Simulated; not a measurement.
**YbS (Fm-3m): local probes and further properties**

Aim: for YbS (Fm-3m) in the cell below, make these runs: field gradients and densities at the nuclei; the cell as listed in the source.

Computed with an electronic-structure code (DFT PBE, scalar-relativistic, plane waves, PAW, unless a step's input says otherwise).

**1. The structure to begin with**

The structure is cubic, space group Fm-3m (No. 225). The conventional cell has a = 5.582 Å, b = 5.582 Å, c = 5.582 Å, α = 90.00°, β = 90.00°, γ = 90.00°. Yb (site symmetry m-3m) has 6 S at 2.79 Å as nearest neighbours. S (site symmetry m-3m) is surrounded by 6 Yb at 2.79 Å.

As a file:

```xyz
2
Lattice="0.0000 2.7911 2.7911 2.7911 0.0000 2.7911 2.7911 2.7911 0.0000" Properties=species:S:1:pos:R:3 pbc="T T T"
Yb    2.7911    2.7911    2.7911
S     0.0000    0.0000    0.0000
```

This cell comes from an earlier session at PBE: 21.744 Å³/atom at 0.00 GPa, on a 10×10×10 mesh.

**2. Field gradients and densities at the nuclei**

File input.yaml:

```yaml
crystal:
  lattice:
    - [0.0, 2.7911178672, 2.7911178672]
    - [2.7911178672, 0.0, 2.7911178672]
    - [2.7911178672, 2.7911178672, 0.0]
  atoms:
    - { symbol: Yb, position: [0.5, 0.5, 0.5] }
    - { symbol: S, position: [0.0, 0.0, 0.0] }
basis:
  ecutwfc: 420
  ecutrho_ratio: 4
kpoints:
  mp_grid: { grid: [10, 10, 10] }
hamiltonian:
  xc: pbe
scf:
  occupations: { method: gaussian, width: 0.05 }
output:
  forces: true
  stress: true
  eigenvalues: true
  efg:
    contact_densities: true
    quadrupole_moments_barn: { Yb: 2.8, S: -0.0694 }
```

Launch:

```sh
> dft run input.yaml --threads 1 --pin off --max-ram 2560MiB --backend cpu --events-out ev --progress --plain --runs-dir out
```

Standard output, shortened:

```text
Warning: RAYON_NUM_THREADS=1 ignored (pool sized by the plan → 1); use --threads N
Yb: output.efg is read without spin–orbit coupling, which moves field gradients at and beside such atoms by some per cent and up to a factor of two; PAW files take it under magnetization.noncollinear and magnetization.spin_orbit
[...]
Pseudopotentials: kind: paw
Pseudopotential: Yb, paw, valence charge 24, recommended cutoff 420 eV (normal), Yb.paw
Pseudopotential: S, paw, valence charge 6, recommended cutoff 420 eV (normal), S.paw
Functional definition: PBE
[...]
Crystal: 2 atoms, lattice volume = 43.488 Å³
Basis set: ecut = 420 eV, 869 PW (Γ), exchange–correlation on 54×54×54 points (8 copies of the dense FFT grid, shifted against one another)
Bands: 19, of which v1, the nominal top of the filled ones, is band 15 counted from 1 (14 counted from 0)
Symmetry: 48 space group operations
Space group: Fm-3m (ITA 225), of the structure as read, at distance tolerance 3.5e-5 Å
k-points: 47 of 1000
[...]
SCF iter   1: F=—  HF=-14701.329652 eV  |F-HF|=—  |Δ(HF+E_count)|=         —  Δρ=6.26e-3  dr2=1.45e-2  ethr=1.77e-3  ⟨swp⟩=5.6  Hψ=4499  notcnv=0
[...]
SCF iter   6: F=-14701.323982 eV  HF=-14701.323982 eV  |F-HF|=4.14e-8  |Δ(HF+E_count)|=   4.89e-8  Δρ=4.52e-6  dr2=5.36e-9  ethr=1.37e-10  ⟨swp⟩=4.8  Hψ=5018  notcnv=0
[...]
SCF converged after 6 iterations
Free energy (F): -14701.323982 eV
[...]
E sigma→0 (E₀):  -14701.323601 eV
Entropy (-TS):   -0.000761 eV (-0.380 meV/atom)
Fermi energy:    12.729177 eV
[...]
--- Forces (eV/Å), atoms counted from 1 ---
  atom   1  Yb     0.00000000    -0.00000000    -0.00000000
  atom   2  S     -0.00000000     0.00000000     0.00000000
[...]
--- Stress (GPa, compression-positive) ---
        0.001638      -0.000000      -0.000000
        0.000000       0.001638       0.000000
        0.000000      -0.000000       0.001638
  P = ⅓ Tr σ = 0.0016 GPa (0.016 kbar)
--- PAW observables at the nuclei: V_zz in 10²¹ V/m², potentials from the cell's mean, atoms counted from 1 ---
  atom   1  Yb V_zz =    +0.000000   η = 0.0000   by run symmetry: forbidden   C_q = +0.0000 MHz
            electrostatic potential = -13561.176740 V   contact ρ = 6428908.422065 e/Å³
  atom   2  S  V_zz =    -0.000000   η = 0.0000   by run symmetry: forbidden   C_q = +0.0000 MHz
            electrostatic potential = -1638.348935 V   contact ρ = 19764.015345 e/Å³
--- Band table (eV; the first three rows and the last of 47) ---
  k-point 0: bands = ["-38.7074", "-11.0456", "-11.0456", "-11.0456", "-1.5401", "9.9127", "9.9127", "9.9127", "12.3865", "12.5048", "12.5048", "12.5048", "12.7783", "12.7783", "12.7783", "14.1108", "14.3646", "14.3646", "14.3646"]
[...]
```

Run time: 5.3 s. Hardware: 1 thread of Intel Xeon Platinum 8259CL at 2.50GHz (Skylake/Cascade Lake), shared host; peak memory 0.45 GiB.

Read off: volume 21.744 Å³/atom, pressure 0.00 GPa, metallic.

```
site  Vzz (10²¹ V/m²)     η  isotope  CQ (MHz)
 Yb1            0.000  0.00    173Yb      0.00
  S2            0.000  0.00      33S      0.00
```

**3. The cell as listed in the source**

input.yaml, as its differences from that of step 2:

```diff
@@ -2,5 +2,5 @@
   lattice:
-    - [0.0, 2.7911178672, 2.7911178672]
-    - [2.7911178672, 0.0, 2.7911178672]
-    - [2.7911178672, 2.7911178672, 0.0]
+    - [0.0, 2.8385, 2.8385]
+    - [2.8385, 0.0, 2.8385]
+    - [2.8385, 2.8385, 0.0]
   atoms:
@@ -21,2 +21,4 @@
   eigenvalues: true
+  populations: true
+  hubbard: { sites: [{ species: Yb, l: f }] }
   efg:
```

Launch:

```sh
> dft run input.yaml --threads 1 --pin off --max-ram 2560MiB --backend cpu --events-out ev --progress --plain --runs-dir out
```

Standard output:

```text
Warning: RAYON_NUM_THREADS=1 ignored (pool sized by the plan → 1); use --threads N
Yb: projections on atomic orbitals take those of the free atom [Kr 4d10] 4f14 5s2 5p6 5d0 6s2, of charge +0.00 (hamiltonian.pseudopotentials.projection_atoms); the dataset's partial waves leave at most 1.5e-4 of an orbital's norm unspanned inside its sphere
Yb: output.efg is read without spin–orbit coupling, which moves field gradients at and beside such atoms by some per cent and up to a factor of two; PAW files take it under magnetization.noncollinear and magnetization.spin_orbit
Engine: dft, x86_64-unknown-linux-gnu
[... 4 set-up lines as earlier in the session ...]
  parameter kappa = 0.804
  parameter beta = 0.06672455060314922
  exchange = pbe_x(kappa = kappa, mu = beta*pi^2/3)
  correlation = pbe_c(beta = beta)
Crystal: 2 atoms, lattice volume = 45.740 Å³
Basis set: ecut = 420 eV, 893 PW (Γ), exchange–correlation on 54×54×54 points (8 copies of the dense FFT grid, shifted against one another)
Bands: 19, of which v1, the nominal top of the filled ones, is band 15 counted from 1 (14 counted from 0)
[... 1 set-up line as earlier in the session ...]
Space group: Fm-3m (ITA 225), of the structure as read, at distance tolerance 3.6e-5 Å
k-points: 47 of 1000
Non-local potential: Yb, projectors of the file, l = 0: 3, l = 1: 2, l = 2: 2, l = 3: 3
Non-local potential: S, projectors of the file, l = 0: 2, l = 1: 2, l = 2: 2
PAW form: soft (Blöchl's): semilocal exchange-correlation on the pseudo side does not see the compensation charge
PAW one-centre angular grid: Yb, 590 points (default); XC on 64 Gauss nodes
PAW one-centre angular grid: S, 110 points (default); XC on 64 Gauss nodes
Initial density: superposition of atomic densities (neutral atoms: chi_scale 0, normalization atom), corrected by the library's trained network
Initial wavefunctions: pseudopotential atomic-orbital guess
Functional: x = pbe(κ = 0.804, μ = 0.2195149727645171), c = pbe(β = 0.06672455060314922)
SCF iter   1: F=—  HF=-14701.310939 eV  |F-HF|=—  |Δ(HF+E_count)|=         —  Δρ=7.08e-3  dr2=2.01e-2  ethr=1.77e-3  ⟨swp⟩=5.6  Hψ=4414  notcnv=0
preconditioner: auto → none  [insulator: Δε(μ)=0.058 eV  Ē_g=10.598 eV  σ=0.050 eV  W_gap=0.58  n_scr=14 (ndim 8)  ℏωp=29.1 eV  f_vac=0.000  D(μ)=0.60/eV (n_scr^D=0)  ε∞_Penn≈8.5]
SCF iter   2: F=—  HF=-14701.304772 eV  |F-HF|=—  |Δ(HF+E_count)|=   6.17e-3  Δρ=1.81e-3  dr2=1.55e-3  ethr=6.68e-5  ⟨swp⟩=2.1  Hψ=1997  notcnv=0
SCF iter   3: F=—  HF=-14701.304034 eV  |F-HF|=—  |Δ(HF+E_count)|=   7.38e-4  Δρ=1.12e-3  dr2=5.14e-4  ethr=5.17e-6  ⟨swp⟩=2.4  Hψ=1454  notcnv=0
SCF iter   4: F=—  HF=-14701.303740 eV  |F-HF|=—  |Δ(HF+E_count)|=   2.94e-4  Δρ=6.19e-5  dr2=1.06e-6  ethr=1.71e-6  ⟨swp⟩=2.4  Hψ=1564  notcnv=0
SCF iter   5: F=—  HF=-14701.303708 eV  |F-HF|=—  |Δ(HF+E_count)|=   3.21e-5  Δρ=1.89e-5  dr2=6.63e-8  ethr=3.54e-9  ⟨swp⟩=2.0  Hψ=1601  notcnv=0
SCF iter   6: F=-14701.303708 eV  HF=-14701.303708 eV  |F-HF|=3.74e-8  |Δ(HF+E_count)|=   1.96e-7  Δρ=2.78e-6  dr2=1.86e-9  ethr=2.21e-10  ⟨swp⟩=6.8  Hψ=4768  notcnv=0
SCF 1 converged in 6 iterations: F = -14701.303708 eV  dr2 = 1.86e-9
SCF converged after 6 iterations
Free energy (F): -14701.303708 eV
Harris-Foulkes:  -14701.303708 eV  (|F-HF|=3.74e-8)
Internal energy: -14701.302917 eV  (E = F + TS)
E sigma→0 (E₀):  -14701.303312 eV
Entropy (-TS):   -0.000791 eV (-0.395 meV/atom)
Fermi energy:    12.046859 eV
--- Per-component energies (eV) ---
  E_band       = 59.387132
  E_kinetic    = 463.886297
  E_local      = -6338.660475  (includes V_loc(G=0)·N_el)
  E_nonlocal   = 577.967068
  E_hartree    = 2768.756321
  E_xc         = -262.419804
  E_vxc        = -293.492558  (∫ρ·V_xc dr)
  E_paw        = -7954.190909  (= ΣΔE_a)
  E_vpaw       = 112.171614  (= ΣTr[D̂ρ^β])
  E_aug_tail   = 0.000005  (compensation charges beyond the density's cutoff)
  E_ewald      = -3956.641420
  E_smearing   = -0.000791  (= −TS)
  E_closure    = 0.000000  (closes the sum)
  Σ components = -14701.303708   (vs F -14701.303708, Δ=0.00e0)
--- Forces (eV/Å), atoms counted from 1 ---
  atom   1  Yb     0.00000000    -0.00000000     0.00000000
  atom   2  S     -0.00000000     0.00000000     0.00000000
  max |Σ_I F_I| component: 1.41e-28 eV/Å
--- Stress (GPa, compression-positive) ---
       -2.758482       0.000000      -0.000000
        0.000000      -2.758482      -0.000000
       -0.000000       0.000000      -2.758482
  P = ⅓ Tr σ = -2.7585 GPa (-27.585 kbar)
--- PAW observables at the nuclei: V_zz in 10²¹ V/m², potentials from the cell's mean, atoms counted from 1 ---
  atom   1  Yb V_zz =    -0.000000   η = 0.0000   by run symmetry: forbidden   C_q = -0.0000 MHz
            electrostatic potential = -13560.465209 V   contact ρ = 6428894.151389 e/Å³
  atom   2  S  V_zz =    +0.000000   η = 0.0000   by run symmetry: forbidden   C_q = -0.0000 MHz
            electrostatic potential = -1637.541972 V   contact ρ = 19764.267183 e/Å³
--- Band table (eV; the first three rows and the last of 47) ---
  k-point 0: bands = ["-39.4378", "-11.7945", "-11.7945", "-11.7945", "-2.0724", "9.2246", "9.2246", "9.2246", "11.7389", "11.8468", "11.8468", "11.8468", "12.0803", "12.0803", "12.0803", "13.0704", "13.7208", "13.7208", "13.7208"]
  k-point 1: bands = ["-39.4372", "-11.8171", "-11.7964", "-11.7964", "-1.9841", "8.7546", "9.0814", "9.0814", "11.7366", "11.8334", "11.8334", "11.8471", "11.9774", "12.0115", "12.0115", "13.4690", "13.9292", "13.9292", "13.9825"]
  k-point 2: bands = ["-39.4358", "-11.8753", "-11.8012", "-11.8012", "-1.7451", "7.8022", "8.7478", "8.7478", "11.7282", "11.8043", "11.8043", "11.8479", "11.8838", "11.9080", "11.9080", "13.7081", "14.4733", "14.4733", "15.1200"]
  k-point 46: bands = ["-39.4300", "-11.9315", "-11.8995", "-11.8745", "-1.2402", "7.5956", "7.6779", "7.9313", "11.7317", "11.7571", "11.7884", "11.7948", "11.8095", "11.8364", "11.8672", "13.7265", "15.4554", "15.4733", "17.2666"]
--- Löwdin populations: 2 sites ---
  site symbol       q [e]
     0     Yb     23.8428
     1      S      6.1144
  spilling = 0.001427 (of n_electrons = 30.000000)
--- Occupation matrices: 1 shell (Löwdin-built; ε = 2.00e-2, provisional) ---
  Yb0 f_4F: site group Oh (m-3m)
  Yb0 f_4F -      Tr n = 6.9091  λ = 0.982 0.982 0.982 0.990 0.991 0.991 0.991  [7× z3 0.14 (T1u 0.43) T1u(0.43)]
  Tr n, λ and their labels are of the run-group-symmetrised matrices; stabiliser: 96 of 96 elements of G0×{1,Θ} (closed), max defect 5.5e-15 at τ = 4.2e-3
```

Run time: 5.9 s. Hardware: 1 thread of Intel Xeon Platinum 8259CL at 2.50GHz (Skylake/Cascade Lake), shared host; peak memory 0.47 GiB.

This gives: volume 22.870 Å³/atom, pressure -2.76 GPa, a metal on this mesh.

```
site  Vzz (10²¹ V/m²)     η  isotope  CQ (MHz)
 Yb1            0.000  0.00    173Yb      0.00
  S2            0.000  0.00      33S      0.00
```

**4. Summary of results**

```
                            quantity               value
              largest field gradient  zero at every site
largest field gradient (listed cell)  zero at every site
         pressure at the listed cell            -2.8 GPa
```

Every site has cubic or tetrahedral symmetry, which forbids a field gradient. At the listed cell this level shows -2.8 GPa: it wants a smaller volume, 21.74 against 22.87 Å³/atom. Spin polarisation wasn't allowed in this run. Without a U the filled Yb 4f bands lie too high, so the metal holds for this level alone. Spin–orbit coupling is left out, though the cell holds Yb; it splits the 4f levels.
